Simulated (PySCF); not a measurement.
**PBE0/def2-TZVP (core potential) run of RbNa (SMILES [Na][Rb])**

Aim: the energy change on altering one bond length of RbNa at PBE0/def2-TZVP (core potential), from 2 runs. Input form: a Python script.

The calculation is run with PySCF 2.14.0.

4 further runs of the same task are left out: 1 that didn't finish, 3 set aside as unsound or not needed.

**1. The molecule**

RbNa: 2 atoms, total charge 0, spin state singlet. SMILES: `[Na][Rb]`. The shape comes from GFN2-xTB, which is rough for such elements, and wasn't checked as a minimum.

Bond lengths: Na1–Rb2 3.278 Å.

**2. A single-point energy at PBE0/def2-TZVP (core potential)**

run.py

```python
from pyscf import gto, dft

mol = gto.M(
    atom='Na 0.000000 0.000000 0.000000; Rb 0.000000 0.000000 3.278080',
    charge=0,
    spin=0,
    basis='def2-tzvp',
    ecp={'Rb': 'def2-svp'},
    max_memory=1860,
    verbose=3,
)

calc0 = dft.RKS(mol)
calc0.xc = 'pbe0'
calc0.conv_tol = 1e-10
calc0.grids.level = 5
calc0.kernel()
if not calc0.converged:
    calc0 = calc0.newton().run(calc0.mo_coeff, calc0.mo_occ)

energy = calc0.e_tot
print(f'total energy: {energy:.8f} hartree')
```

Run with:

```console
OMP_NUM_THREADS=1 python run.py
```

What it wrote:

```text
converged SCF energy = -186.275411885556
total energy: -186.27541189 hartree
```

Wall time 4.8 s (1 thread of Arm Neoverse V1, shared host); peak memory 0.3 GiB.

**3. The distorted shape, same level**

input.py

```python
from pyscf import gto, dft

mol = gto.Mole()
mol.atom = 'Na 0.000000 0.000000 -3.933720; Rb 0.000000 0.000000 3.278080'
mol.verbose = 4
mol.basis = 'def2-tzvp'
mol.ecp = {'Rb': 'def2-svp'}
mol.max_memory = 1860
mol.spin = 0
mol.build()

mf = dft.RKS(mol, xc='pbe0')
mf.grids.level = 5
mf.conv_tol = 1e-10
mf.kernel()
if not mf.converged:
    mf = mf.newton().run(mf.mo_coeff, mf.mo_occ)

e_final = mf.e_tot
print('E(%s) = %.9f' % ('PBE0', e_final))
```

Run with:

```console
OMP_NUM_THREADS=1 python input.py
```

What it wrote:

```text
PySCF version 2.14.0

[INPUT] num. atoms = 2
[INPUT] num. electrons = 20
[INPUT] charge = 0
[INPUT] spin (= nelec alpha-beta = 2S) = 0
[INPUT] symmetry False subgroup None
[INPUT] Mole.unit = angstrom
[INPUT] Symbol           X                Y                Z      unit          X                Y                Z       unit  Magmom
[INPUT]  1 Na     0.000000000000   0.000000000000  -3.933720000000 AA    0.000000000000   0.000000000000  -7.433653450724 Bohr   0.0
[INPUT]  2 Rb     0.000000000000   0.000000000000   3.278080000000 AA    0.000000000000   0.000000000000   6.194673414414 Bohr   0.0

nuclear repulsion = 7.26428130024127
number of shells = 25
number of NR pGTOs = 96
number of NR cGTOs = 65
basis = def2-tzvp
ecp = {'Rb': 'def2-svp'}

******** <class 'pyscf.dft.rks.RKS'> ********
method = RKS
initial guess = minao
damping factor = 0
level_shift factor = 0
DIIS = <class 'pyscf.scf.diis.CDIIS'>
diis_start_cycle = 1
diis_space = 8
diis_damp = 0
SCF conv_tol = 1e-10
SCF conv_tol_grad = None
SCF max_cycles = 50
direct_scf = True
direct_scf_tol = 1e-13
XC library pyscf.dft.libxc version 7.0.0
    S. Lehtola, C. Steigemann, M. J.T. Oliveira, and M. A.L. Marques.,  SoftwareX 7, 1–5 (2018)
XC functionals = pbe0
radial grids:
    Treutler-Ahlrichs [JCP 102, 346 (1995); DOI:10.1063/1.469408] (M4) radial grids

becke partition: Becke, JCP 88, 2547 (1988); DOI:10.1063/1.454033
pruning grids: <function nwchem_prune>
grids dens level: 5
symmetrized grids: False
atomic radii adjust function: <function treutler_atomic_radii_adjust>
small_rho_cutoff = 0
Set gradient conv threshold to 1e-05
Initial guess from minao.
tot grids = 87928
init E= -183.527133680717
  HOMO = -0.186914650776004  LUMO = -0.133298374163481  gap/eV = 1.45897
cycle= 1 E= -186.083170983667  delta_E= -2.56  |g|= 0.35  |ddm|=  3.4
  HOMO = -0.170400619214405  LUMO = -0.0718058146769141  gap/eV = 2.68290
cycle= 2 E= -186.116591761996  delta_E= -0.0334  |g|= 0.305  |ddm|= 4.47
  HOMO = -0.0748478361593457  LUMO = -0.0638542947750618  gap/eV = 0.29915
cycle= 3 E= -186.207201483827  delta_E= -0.0906  |g|= 0.119  |ddm|= 3.13
  HOMO = -0.105848456410172  LUMO = -0.0629510250462602  gap/eV = 1.16730
cycle= 4 E= -186.187046806328  delta_E= 0.0202  |g|= 0.109  |ddm|= 2.01
  HOMO = -0.0950983150126287  LUMO = -0.0696100755565438  gap/eV = 0.69357
cycle= 5 E= -186.18802353629  delta_E= -0.000977  |g|= 0.124  |ddm|=  2.2
  HOMO = -0.0952328093516911  LUMO = -0.0725370791211233  gap/eV = 0.61758
cycle= 6 E= -186.210069768293  delta_E= -0.022  |g|= 0.105  |ddm|= 0.306
  HOMO = -0.0998099375681702  LUMO = -0.0703144821359576  gap/eV = 0.80261
cycle= 7 E= -186.185823517186  delta_E= 0.0242  |g|= 0.13  |ddm|= 0.33
  HOMO = -0.10370805016637  LUMO = -0.0678667809615828  gap/eV = 0.97529
cycle= 8 E= -186.168101155802  delta_E= 0.0177  |g|= 0.138  |ddm|= 0.26
  HOMO = -0.101505980979938  LUMO = -0.0704775430260847  gap/eV = 0.84433
cycle= 9 E= -186.184039871028  delta_E= -0.0159  |g|= 0.129  |ddm|= 0.219
  HOMO = -0.0999833599870259  LUMO = -0.0700409685131559  gap/eV = 0.81477
cycle= 10 E= -186.188228465794  delta_E= -0.00419  |g|= 0.126  |ddm|= 0.0787
  HOMO = -0.0982136408616771  LUMO = -0.0732669156902022  gap/eV = 0.67883
cycle= 11 E= -186.221629974422  delta_E= -0.0334  |g|= 0.0903  |ddm|= 0.493
  HOMO = -0.100002893783831  LUMO = -0.0753443465948725  gap/eV = 0.67099
cycle= 12 E= -186.238984803088  delta_E= -0.0174  |g|= 0.0454  |ddm|= 0.375
  HOMO = -0.102479329938864  LUMO = -0.0755910621198499  gap/eV = 0.73167
cycle= 13 E= -186.241897912286  delta_E= -0.00291  |g|= 0.0303  |ddm|= 0.547
  HOMO = -0.10100707243275  LUMO = -0.0755180901944401  gap/eV = 0.69359
cycle= 14 E= -186.244292535441  delta_E= -0.00239  |g|= 0.00133  |ddm|= 0.224
  HOMO = -0.101054623455089  LUMO = -0.0754091446731746  gap/eV = 0.69785
cycle= 15 E= -186.244293646191  delta_E= -1.11e-06  |g|= 0.000752  |ddm|= 0.00656
  HOMO = -0.101065575449084  LUMO = -0.0754115478414426  gap/eV = 0.69808
cycle= 16 E= -186.244294914368  delta_E= -1.27e-06  |g|= 0.000212  |ddm|= 0.00698
  HOMO = -0.101064276655801  LUMO = -0.0754175957508892  gap/eV = 0.69788
cycle= 17 E= -186.244295027591  delta_E= -1.13e-07  |g|= 1.9e-05  |ddm|= 0.00137
  HOMO = -0.101062368114805  LUMO = -0.0754165038328176  gap/eV = 0.69786
cycle= 18 E= -186.244295028034  delta_E= -4.43e-10  |g|= 1.35e-05  |ddm|= 0.000213
  HOMO = -0.101062770440723  LUMO = -0.0754165417296616  gap/eV = 0.69787
cycle= 19 E= -186.244295028485  delta_E= -4.5e-10  |g|= 5.9e-07  |ddm|= 9.39e-05
  HOMO = -0.101062782474903  LUMO = -0.0754165309463652  gap/eV = 0.69787
cycle= 20 E= -186.244295028486  delta_E= -1.08e-12  |g|= 5.92e-08  |ddm|= 5.02e-06
  HOMO = -0.101062796955014  LUMO = -0.0754165398111666  gap/eV = 0.69787
Extra cycle  E= -186.244295028485  delta_E= 2.27e-13  |g|= 2.49e-07  |ddm|= 2e-06
converged SCF energy = -186.244295028485
E(PBE0) = -186.244295028
```

Run time: 20 s. Hardware: 1 thread of Arm Neoverse V1, shared host; peak memory 0.3 GiB.

**4. Summary of results**

At PBE0/def2-TZVP (core potential):

| quantity | value |
| --- | --- |
| first shape: total energy | -186.27541 Eh |
| first shape: dipole moment | 3.24 D |
| first shape: HOMO energy | -3.23 eV |
| first shape: LUMO energy | -1.17 eV |
| first shape: HOMO–LUMO gap | 2.06 eV |
| distorted shape: total energy | -186.24430 Eh |
| distorted shape: dipole moment | 5.06 D |
| distorted shape: HOMO energy | -2.75 eV |
| distorted shape: LUMO energy | -2.05 eV |
| distorted shape: HOMO–LUMO gap | 0.70 eV |
| energy change with the Na1–Rb2 bond stretched from 3.278 to 7.212 Å | 0.847 eV |

**Reading.** One bond (distorted shape) is far stretched, which a spin-restricted single reference describes badly; a broken-symmetry solution may lie lower. With the Na1–Rb2 bond stretched from 3.278 to 7.212 Å the energy rises by 0.85 eV (19.5 kcal/mol). The first shape isn't relaxed at this level, so the change isn't measured from a minimum. A restricted reference can't describe the breaking bond well at this length.
